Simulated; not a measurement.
# GeHO (doublet): from Hartree-Fock to the top rungs at distance Ge1–O2 = 2.649 Å, cc-pVDZ

Aim: climb from Hartree-Fock through coupled cluster and multireference methods for GeHO (doublet) at one geometry and basis, and see what each rung misses.

Program: an electronic-structure code, Gaussian basis. Level of theory: cc-pVDZ, core rule «outside noble gas», up to 15 orbitals frozen. These are calculated values, not measurements.

Plan: UHF; CCSD(T) on ROHF; CCSD(T) on UHF; BCCD(T) on ROHF; CISD; CCSDT(Q) on ROHF; CCSDT(Q) on UHF; CASSCF and MRCISD+Q, 3 electrons in 3 orbitals; CASSCF and NEVPT2, 3 electrons in 3 orbitals; CASSCF and MRCISD+Q, 11 electrons in 9 orbitals; CASSCF and MRCISD+Q(relaxed), 11 electrons in 9 orbitals; CASSCF and NEVPT2, 11 electrons in 9 orbitals.

36 further runs of the same task are left out: 13 for a known fault of the program, 19 that didn't finish, 4 set aside as unsound or not needed.

### Step 1. What is computed

The geometry derives from a PBE0/def2-TZVP stationary point (not a proven minimum). One bond is set to the value named and the two fragments are kept rigid. No spin-orbit coupling is included. The filled d shell of Ge may be among the frozen orbitals whatever the setting's name suggests; the logs give the count.

3 atoms, charge 0, spin multiplicity 2.

Atoms are counted from 1 here; the program's logs count them from 0.

Bond lengths: Ge1–H3 1.599 Å.

In the tables R marks a restricted open-shell determinant and U an unrestricted one; 'pair' is the active space of 3 electrons in 3 orbitals; 'valence' is the active space of 11 electrons in 9 orbitals; energies count from the table's Hartree-Fock row.

### Step 2. UHF

Input file in.yaml:

```yaml
crystal:
  periodic: [false, false, false]
  atoms:
    - {symbol: Ge, position_ang: [0.000000, -0.055372, 0.462776]}
    - {symbol: O, position_ang: [0.000000, 0.165664, -2.176986]}
    - {symbol: H, position_ang: [0.000000, 1.360858, 1.204861]}
basis:
  gaussian: {orbitals: cc-pVDZ}
magnetization: {spin_polarized: true, initial_magnetization: 1}
hamiltonian: {xc: hf}
output: {orbitals: {seedname: orbitals}}
```

On the command line:

```console
> dft run in.yaml --threads 1 --pin off --events-out ev --progress --plain --max-ram 2393MiB
```

The program printed, shortened:

```text
Functional definition: HF
  name "HF"
  cite "Fock, Z. Phys. 61, 126 (1930) doi:10.1007/BF01340294"
  parent pbe
[...]
501 factors; integrals over basis functions are off by at most 1.2e-3 eV
[...]
mean field -58522.35440092 eV, -2150.6568563573 hartree, gradient 2.2e-6 eV, S^2 1.580186; 11 other end points of the search recorded, 0 dependent functions left out
reference -58522.35440092 eV, -2150.6568563573 hartree; 21, 20 occupied and 25, 26 virtual orbitals, 501 factors
Total energy: -58522.35440092 eV, -2150.6568563573 hartree
```

Wall time 8.5 s (1 thread of Arm Neoverse V2, shared host).

From the report: ⟨S²⟩ of the determinant 1.580 (pure doublet: 0.75). The determinant is far from a pure spin state, so its energy mixes those of several spin states (harmless only where they are near-degenerate, as at dissociation).

### Step 3. CCSD(T) on ROHF

in.yaml: that of step 2 with these lines changed.

```diff
@@ -8,4 +8,3 @@
   gaussian: {orbitals: cc-pVDZ}
-magnetization: {spin_polarized: true, initial_magnetization: 1}
-hamiltonian: {xc: hf}
-output: {orbitals: {seedname: orbitals}}
+magnetization: {spin_polarized: false, initial_magnetization: 1}
+correlation: {method: ccsd_t, electrons: outside_noble_gas}
```

The command is unchanged.

The program printed, shortened:

```text
Functional definition: HF
  name "HF"
  cite "Fock, Z. Phys. 61, 126 (1930) doi:10.1007/BF01340294"
  parent pbe
[...]
501 factors; integrals over basis functions are off by at most 1.2e-3 eV
[...]
mean field -58521.06562492 eV, -2150.6094947127 hartree, gradient 2.9e-6 eV, S^2 0.750000; 20 other end points of the search recorded, 0 dependent functions left out
[...]
determinant -58521.06562492 eV, -2150.6094947127 hartree, with singles and doubles -58528.38377032 eV, -2150.8784315958 hartree
determinant -58520.98760018 eV, -2150.6066273566 hartree, with singles and doubles -58528.27594365 eV, -2150.8744690389 hartree
determinant -58519.79099923 eV, -2150.5626530827 hartree, with singles and doubles -58526.91950464 eV, -2150.8246208247 hartree
determinant -58518.89555102 eV, -2150.5297459679 hartree, with singles and doubles -58525.67752842 eV, -2150.7789790403 hartree
[...]
determinant -58520.98760018 eV, -2150.6066273566 hartree, with singles and doubles -58528.30467912 eV, -2150.8755250480 hartree
determinant -58520.32078086 eV, -2150.5821221984 hartree, with singles and doubles -58528.39883813 eV, -2150.8789853276 hartree
determinant -58520.32078086 eV, -2150.5821221984 hartree, with singles and doubles -58528.41506541 eV, -2150.8795816692 hartree
unrestricted determinant -58522.35440092 eV, -2150.6568563573 hartree, S^2 1.5802
15 core orbitals not correlated: weight in the atoms' cores, before any rotation towards them, 1.000 or more for the frozen orbitals, at most 0.000 for the correlated occupied ones
reference -58521.06562492 eV, -2150.6094947127 hartree; 6, 5 occupied and 25, 26 virtual orbitals, 501 factors
second order -6.26550564 eV of doubles, -0.07580549 eV of singles
cycle   1  -7.35059613 eV  change   -3.6e-6 eV  update   4.4e-6
perturbative correction -0.34212651 eV, -0.0125729175 hartree
Total energy: -58528.75834756 eV, -2150.8921970555 hartree
```

Run time: 23 s. Hardware: 1 thread of Arm Neoverse V2, shared host.

From the report: correlation -7.6927 eV; T1 0.066; largest double amplitude 0.19.

### Step 4. CCSD(T) on UHF

in.yaml: that of step 3 with these lines changed.

```diff
@@ -8,3 +8,3 @@
   gaussian: {orbitals: cc-pVDZ}
-magnetization: {spin_polarized: false, initial_magnetization: 1}
+magnetization: {spin_polarized: true, initial_magnetization: 1}
 correlation: {method: ccsd_t, electrons: outside_noble_gas}
```

Same command.

The program printed, shortened:

```text
Functional definition: HF
  name "HF"
  cite "Fock, Z. Phys. 61, 126 (1930) doi:10.1007/BF01340294"
  parent pbe
[...]
501 factors; integrals over basis functions are off by at most 1.2e-3 eV
[...]
mean field -58522.35440092 eV, -2150.6568563573 hartree, gradient 2.7e-9 eV, S^2 1.580186; 45 other end points of the search recorded, 0 dependent functions left out
determinant -58522.35440092 eV, -2150.6568563573 hartree, with singles and doubles -58528.38834357 eV, -2150.8785996597 hartree
determinant -58522.35438973 eV, -2150.6568559461 hartree, with singles and doubles -58528.39039861 eV, -2150.8786751810 hartree
determinant -58522.34153046 eV, -2150.6563833767 hartree, with singles and doubles -58528.01234450 eV, -2150.8647819487 hartree
determinant -58522.29537191 eV, -2150.6546870812 hartree, with singles and doubles -58528.29442152 eV, -2150.8751480881 hartree
[...]
determinant -58521.07771640 eV, -2150.6099390665 hartree, with singles and doubles -58528.29748359 eV, -2150.8752606172 hartree
determinant -58521.04520453 eV, -2150.6087442773 hartree, with singles and doubles -58528.28165548 eV, -2150.8746789447 hartree
determinant -58520.56908598 eV, -2150.5912472433 hartree, with singles and doubles -58528.25082755 eV, -2150.8735460391 hartree
15 core orbitals not correlated: weight in the atoms' cores, before any rotation towards them, 1.000 or more for the frozen orbitals, at most 0.000 for the correlated occupied ones
reference -58522.35438973 eV, -2150.6568559461 hartree; 6, 5 occupied and 25, 26 virtual orbitals, 501 factors
second order -4.78525453 eV of doubles, -0.00000000 eV of singles
cycle   1  -6.12795869 eV  change    3.2e-6 eV  update   3.5e-6
cycle   2  -6.12795700 eV  change    1.7e-6 eV  update   2.9e-6
perturbative correction -0.20115725 eV, -0.0073923924 hartree
Total energy: -58528.68350398 eV, -2150.8894466046 hartree
```

Wall time 46 s (1 thread of Arm Neoverse V2, shared host).

From the report: ⟨S²⟩ of the determinant 1.576 (pure doublet: 0.75); correlation -6.3291 eV; T1 0.074; largest double amplitude 0.13. The determinant is far from a pure spin state, so its energy mixes those of several spin states (harmless only where they are near-degenerate, as at dissociation).

### Step 5. BCCD(T) on ROHF

in.yaml: that of step 4 with these lines changed.

```diff
@@ -8,3 +8,3 @@
   gaussian: {orbitals: cc-pVDZ}
-magnetization: {spin_polarized: true, initial_magnetization: 1}
-correlation: {method: ccsd_t, electrons: outside_noble_gas}
+magnetization: {spin_polarized: false, initial_magnetization: 1}
+correlation: {method: bccd_t, electrons: outside_noble_gas}
```

The command is unchanged.

The program printed, shortened:

```text
Functional definition: HF
  name "HF"
  cite "Fock, Z. Phys. 61, 126 (1930) doi:10.1007/BF01340294"
  parent pbe
[...]
501 factors; integrals over basis functions are off by at most 1.2e-3 eV
[...]
mean field -58521.06562492 eV, -2150.6094947127 hartree, gradient 2.9e-6 eV, S^2 0.750000; 20 other end points of the search recorded, 0 dependent functions left out
[...]
determinant -58521.06562492 eV, -2150.6094947127 hartree, with singles and doubles -58528.38377032 eV, -2150.8784315958 hartree
determinant -58520.98760018 eV, -2150.6066273566 hartree, with singles and doubles -58528.27594365 eV, -2150.8744690389 hartree
determinant -58519.79099923 eV, -2150.5626530827 hartree, with singles and doubles -58526.91950464 eV, -2150.8246208247 hartree
determinant -58518.89555102 eV, -2150.5297459679 hartree, with singles and doubles -58525.67752842 eV, -2150.7789790403 hartree
[...]
determinant -58520.32078086 eV, -2150.5821221984 hartree, with singles and doubles -58528.39883813 eV, -2150.8789853276 hartree
determinant -58520.32078086 eV, -2150.5821221984 hartree, with singles and doubles -58528.41506541 eV, -2150.8795816692 hartree
unrestricted determinant -58522.35440092 eV, -2150.6568563573 hartree, S^2 1.5802
15 core orbitals not correlated: weight in the atoms' cores, before any rotation towards them, 1.000 or more for the frozen orbitals, at most 0.000 for the correlated occupied ones
reference -58521.06562492 eV, -2150.6094947127 hartree; 6, 5 occupied and 25, 26 virtual orbitals, 501 factors
second order -6.26550564 eV of doubles, -0.07580549 eV of singles
cycle   1  -7.23033650 eV  change    1.2e-1 eV  update   7.5e-2
[...]
cycle  21  -7.34855355 eV  change   -6.1e-6 eV  update   1.2e-5
perturbative correction -0.28363226 eV, -0.0104232935 hartree
WARN: the results are in doubt because among natural orbitals full CI differs from the method by -0.092 eV
Total energy: -58528.69781073 eV, -2150.8899723680 hartree
In doubt: among natural orbitals full CI differs from the method by -0.092 eV
```

Wall time 24 s (1 thread of Arm Neoverse V2, shared host).

From the report: correlation -7.6322 eV; largest double amplitude 0.14. Mind the lines of doubt at the end of the log.

### Step 6. CISD

in.yaml: that of step 5 with these lines changed.

```diff
@@ -9,2 +9,2 @@
 magnetization: {spin_polarized: false, initial_magnetization: 1}
-correlation: {method: bccd_t, electrons: outside_noble_gas}
+correlation: {active_space: {ras: {orbitals: [5, 1, 25], electrons: 11, max_holes: 2, max_particles: 2}, fixed_orbitals: true}}
```

Launched as before.

The program printed, shortened:

```text
Functional definition: HF
  name "HF"
  cite "Fock, Z. Phys. 61, 126 (1930) doi:10.1007/BF01340294"
  parent pbe
[...]
501 factors; integrals over basis functions are off by at most 1.2e-3 eV
[...]
mean field -58521.06562492 eV, -2150.6094947127 hartree, gradient 2.9e-6 eV, S^2 0.750000; 16 other end points of the search recorded, 0 dependent functions left out
reference -58521.06562492 eV, -2150.6094947127 hartree; 21, 20 occupied and 25, 26 virtual orbitals, 501 factors
state -58527.72050627 eV, -2150.8540570917 hartree
Total energy: -58527.72050627 eV, -2150.8540570917 hartree
```

It took 4.8 s on 1 thread of Arm Neoverse V2, shared host.

From the report: 21,528 determinants.

### Step 7. CCSDT(Q) on ROHF

in.yaml: that of step 6 with these lines changed.

```diff
@@ -9,2 +9,2 @@
 magnetization: {spin_polarized: false, initial_magnetization: 1}
-correlation: {active_space: {ras: {orbitals: [5, 1, 25], electrons: 11, max_holes: 2, max_particles: 2}, fixed_orbitals: true}}
+correlation: {method: ccsdt_q, electrons: outside_noble_gas}
```

Same command.

The program printed, shortened:

```text
Functional definition: HF
  name "HF"
  cite "Fock, Z. Phys. 61, 126 (1930) doi:10.1007/BF01340294"
  parent pbe
[...]
836 factors; integrals over basis functions are off by at most 1.2e-7 eV
[...]
mean field -58521.06571185 eV, -2150.6094979075 hartree, gradient 5.9e-6 eV, S^2 0.750000; 20 other end points of the search recorded, 0 dependent functions left out
[...]
determinant -58521.06571185 eV, -2150.6094979075 hartree, with singles and doubles -58528.38387455 eV, -2150.8784354263 hartree
determinant -58520.98768356 eV, -2150.6066304207 hartree, with singles and doubles -58528.27604325 eV, -2150.8744726990 hartree
determinant -58519.79109406 eV, -2150.5626565677 hartree, with singles and doubles -58526.91959934 eV, -2150.8246243050 hartree
determinant -58518.89564681 eV, -2150.5297494883 hartree, with singles and doubles -58525.67764545 eV, -2150.7789833410 hartree
[...]
determinant -58520.98768356 eV, -2150.6066304207 hartree, with singles and doubles -58528.30477865 eV, -2150.8755287056 hartree
[...]
determinant -58520.32086389 eV, -2150.5821252499 hartree, with singles and doubles -58528.39894155 eV, -2150.8789891282 hartree
determinant -58520.32086389 eV, -2150.5821252499 hartree, with singles and doubles -58528.41516933 eV, -2150.8795854881 hartree
unrestricted determinant -58522.35450314 eV, -2150.6568601137 hartree, S^2 1.5802
15 core orbitals not correlated: weight in the atoms' cores, before any rotation towards them, 1.000 or more for the frozen orbitals, at most 0.000 for the correlated occupied ones
reference -58521.06571185 eV, -2150.6094979075 hartree; 6, 5 occupied and 25, 26 virtual orbitals, 836 factors
second order -6.26554718 eV of doubles, -0.07580501 eV of singles
cycle   1  -6.70760536 eV  change   -3.6e-1 eV  update   1.7e-1
[...]
cycle  49  -7.77655995 eV  change   -2.4e-7 eV  update   2.6e-7
perturbative correction -0.10495809 eV, -0.0038571387 hartree
Total energy: -58528.94722989 eV, -2150.8991383532 hartree
```

Run time: 50 s. Hardware: 1 thread of Arm Neoverse V2, shared host; peak memory 0.32 GiB.

From the report: correlation -7.8815 eV; T1 0.079; largest double amplitude 0.23.

### Step 8. CCSDT(Q) on UHF

in.yaml: that of step 7 with these lines changed.

```diff
@@ -8,3 +8,3 @@
   gaussian: {orbitals: cc-pVDZ}
-magnetization: {spin_polarized: false, initial_magnetization: 1}
+magnetization: {spin_polarized: true, initial_magnetization: 1}
 correlation: {method: ccsdt_q, electrons: outside_noble_gas}
```

Launched as before.

The program printed, shortened:

```text
Functional definition: HF
  name "HF"
  cite "Fock, Z. Phys. 61, 126 (1930) doi:10.1007/BF01340294"
  parent pbe
[...]
836 factors; integrals over basis functions are off by at most 1.2e-7 eV
[...]
mean field -58522.35450314 eV, -2150.6568601137 hartree, gradient 5.6e-9 eV, S^2 1.580155; 44 other end points of the search recorded, 0 dependent functions left out
determinant -58522.35450314 eV, -2150.6568601137 hartree, with singles and doubles -58528.38846448 eV, -2150.8786041030 hartree
determinant -58522.35449213 eV, -2150.6568597093 hartree, with singles and doubles -58528.39050099 eV, -2150.8786789434 hartree
determinant -58522.34161851 eV, -2150.6563866124 hartree, with singles and doubles -58528.01245129 eV, -2150.8647858732 hartree
determinant -58522.29547054 eV, -2150.6546907058 hartree, with singles and doubles -58528.29451886 eV, -2150.8751516651 hartree
[...]
determinant -58521.07781645 eV, -2150.6099427432 hartree, with singles and doubles -58528.29759008 eV, -2150.8752645303 hartree
determinant -58521.04529026 eV, -2150.6087474280 hartree, with singles and doubles -58528.28175568 eV, -2150.8746826271 hartree
determinant -58520.56918067 eV, -2150.5912507230 hartree, with singles and doubles -58528.25093205 eV, -2150.8735498795 hartree
15 core orbitals not correlated: weight in the atoms' cores, before any rotation towards them, 1.000 or more for the frozen orbitals, at most 0.000 for the correlated occupied ones
reference -58522.35449213 eV, -2150.6568597093 hartree; 6, 5 occupied and 25, 26 virtual orbitals, 836 factors
second order -4.78527469 eV of doubles, -0.00000000 eV of singles
cycle   1  -5.48711550 eV  change   -7.0e-1 eV  update   8.8e-2
[...]
cycle  46  -6.51112839 eV  change    9.0e-7 eV  update   1.0e-6
perturbative correction -0.08741991 eV, -0.0032126226 hartree
Total energy: -58528.95304043 eV, -2150.8993518866 hartree
```

Run time: 79 s. Hardware: 1 thread of Arm Neoverse V2, shared host; peak memory 0.26 GiB.

From the report: ⟨S²⟩ of the determinant 1.576 (pure doublet: 0.75); correlation -6.5985 eV; T1 0.111; largest double amplitude 0.26. The determinant is far from a pure spin state, so its energy mixes those of several spin states (harmless only where they are near-degenerate, as at dissociation).

### Step 9. CASSCF and MRCISD+Q, 3 electrons in 3 orbitals

in.yaml: that of step 8 with these lines changed.

```diff
@@ -8,3 +8,3 @@
   gaussian: {orbitals: cc-pVDZ}
-magnetization: {spin_polarized: true, initial_magnetization: 1}
-correlation: {method: ccsdt_q, electrons: outside_noble_gas}
+magnetization: {spin_polarized: false, initial_magnetization: 1}
+correlation: {method: fic_mrcisd_q, electrons: outside_noble_gas, active_space: {window: {electrons: 3, orbitals: 3}}}
```

The command is unchanged.

The program printed, shortened:

```text
Functional definition: HF
  name "HF"
  cite "Fock, Z. Phys. 61, 126 (1930) doi:10.1007/BF01340294"
  parent pbe
[...]
501 factors; integrals over basis functions are off by at most 1.2e-3 eV
[...]
mean field -58521.06562492 eV, -2150.6094947127 hartree, gradient 2.9e-6 eV, S^2 0.750000; 16 other end points of the search recorded, 0 dependent functions left out
reference -58521.06562492 eV, -2150.6094947127 hartree; 21, 20 occupied and 25, 26 virtual orbitals, 501 factors
state -58522.60222875 eV, -2150.6659638620 hartree
contracted CI cycle   1: correlation 0.00000000 eV, 0.0000000000 hartree, residual 2.28e1 eV
contracted CI cycle   2: correlation -5.41622227 eV, -0.1990424971 hartree, residual 3.00e0 eV
contracted CI cycle   3: correlation -5.56176822 eV, -0.2043912121 hartree, residual 9.43e-1 eV
[...]
contracted CI cycle   7: correlation -6.27708185 eV, -0.2306785034 hartree, residual 8.93e-2 eV
contracted CI cycle   8: correlation -6.27729685 eV, -0.2306864043 hartree, residual 4.86e-2 eV
contracted CI cycle   9: correlation -6.27735557 eV, -0.2306885624 hartree, residual 2.55e-2 eV
contracted CI cycle  10: correlation -6.27737146 eV, -0.2306891463 hartree, residual 1.08e-2 eV
contracted CI cycle  11: correlation -6.27737383 eV, -0.2306892333 hartree, residual 4.65e-3 eV
contracted CI cycle  12: correlation -6.27737426 eV, -0.2306892492 hartree, residual 1.86e-3 eV
contracted CI cycle  13: correlation -6.27737434 eV, -0.2306892520 hartree, residual 8.64e-4 eV
contracted CI cycle  14: correlation -6.27737435 eV, -0.2306892526 hartree, residual 3.66e-4 eV
state -58521.53791295 eV, -2150.6268509777 hartree; corrected -58528.63062525 eV, -2150.8875033473 hartree
state -58522.60222875 eV, -2150.6659638620 hartree; corrected -58528.71736456 eV, -2150.8906909579 hartree
Total energy: -58528.71736456 eV, -2150.8906909579 hartree
```

Run time: 8 s. Hardware: 1 thread of Arm Neoverse V2, shared host.

From the report: 9 determinants; active occupations 1.70, 1.00, 0.30.

### Step 10. CASSCF and NEVPT2, 3 electrons in 3 orbitals

in.yaml: that of step 9 with these lines changed.

```diff
@@ -9,2 +9,2 @@
 magnetization: {spin_polarized: false, initial_magnetization: 1}
-correlation: {method: fic_mrcisd_q, electrons: outside_noble_gas, active_space: {window: {electrons: 3, orbitals: 3}}}
+correlation: {method: sc_nevpt2, electrons: outside_noble_gas, active_space: {window: {electrons: 3, orbitals: 3}}}
```

Launched as before.

The program printed, shortened:

```text
Functional definition: HF
  name "HF"
  cite "Fock, Z. Phys. 61, 126 (1930) doi:10.1007/BF01340294"
  parent pbe
[...]
501 factors; integrals over basis functions are off by at most 1.2e-3 eV
[...]
mean field -58521.06562492 eV, -2150.6094947127 hartree, gradient 2.9e-6 eV, S^2 0.750000; 16 other end points of the search recorded, 0 dependent functions left out
reference -58521.06562492 eV, -2150.6094947127 hartree; 21, 20 occupied and 25, 26 virtual orbitals, 501 factors
state -58522.60222875 eV, -2150.6659638620 hartree
state -58522.60222875 eV, -2150.6659638620 hartree; corrected -58527.68102817 eV, -2150.8526062982 hartree
state -58521.53791295 eV, -2150.6268509777 hartree
state -58521.53791295 eV, -2150.6268509777 hartree; corrected -58527.40634129 eV, -2150.8425117417 hartree
state -58522.60222875 eV, -2150.6659638620 hartree; corrected -58527.68102817 eV, -2150.8526062982 hartree
Total energy: -58527.68102817 eV, -2150.8526062982 hartree
```

Run time: 8 s. Hardware: 1 thread of Arm Neoverse V2, shared host.

From the report: 9 determinants; active occupations 1.70, 1.00, 0.30.

(Part 1 of 2 ends here.)
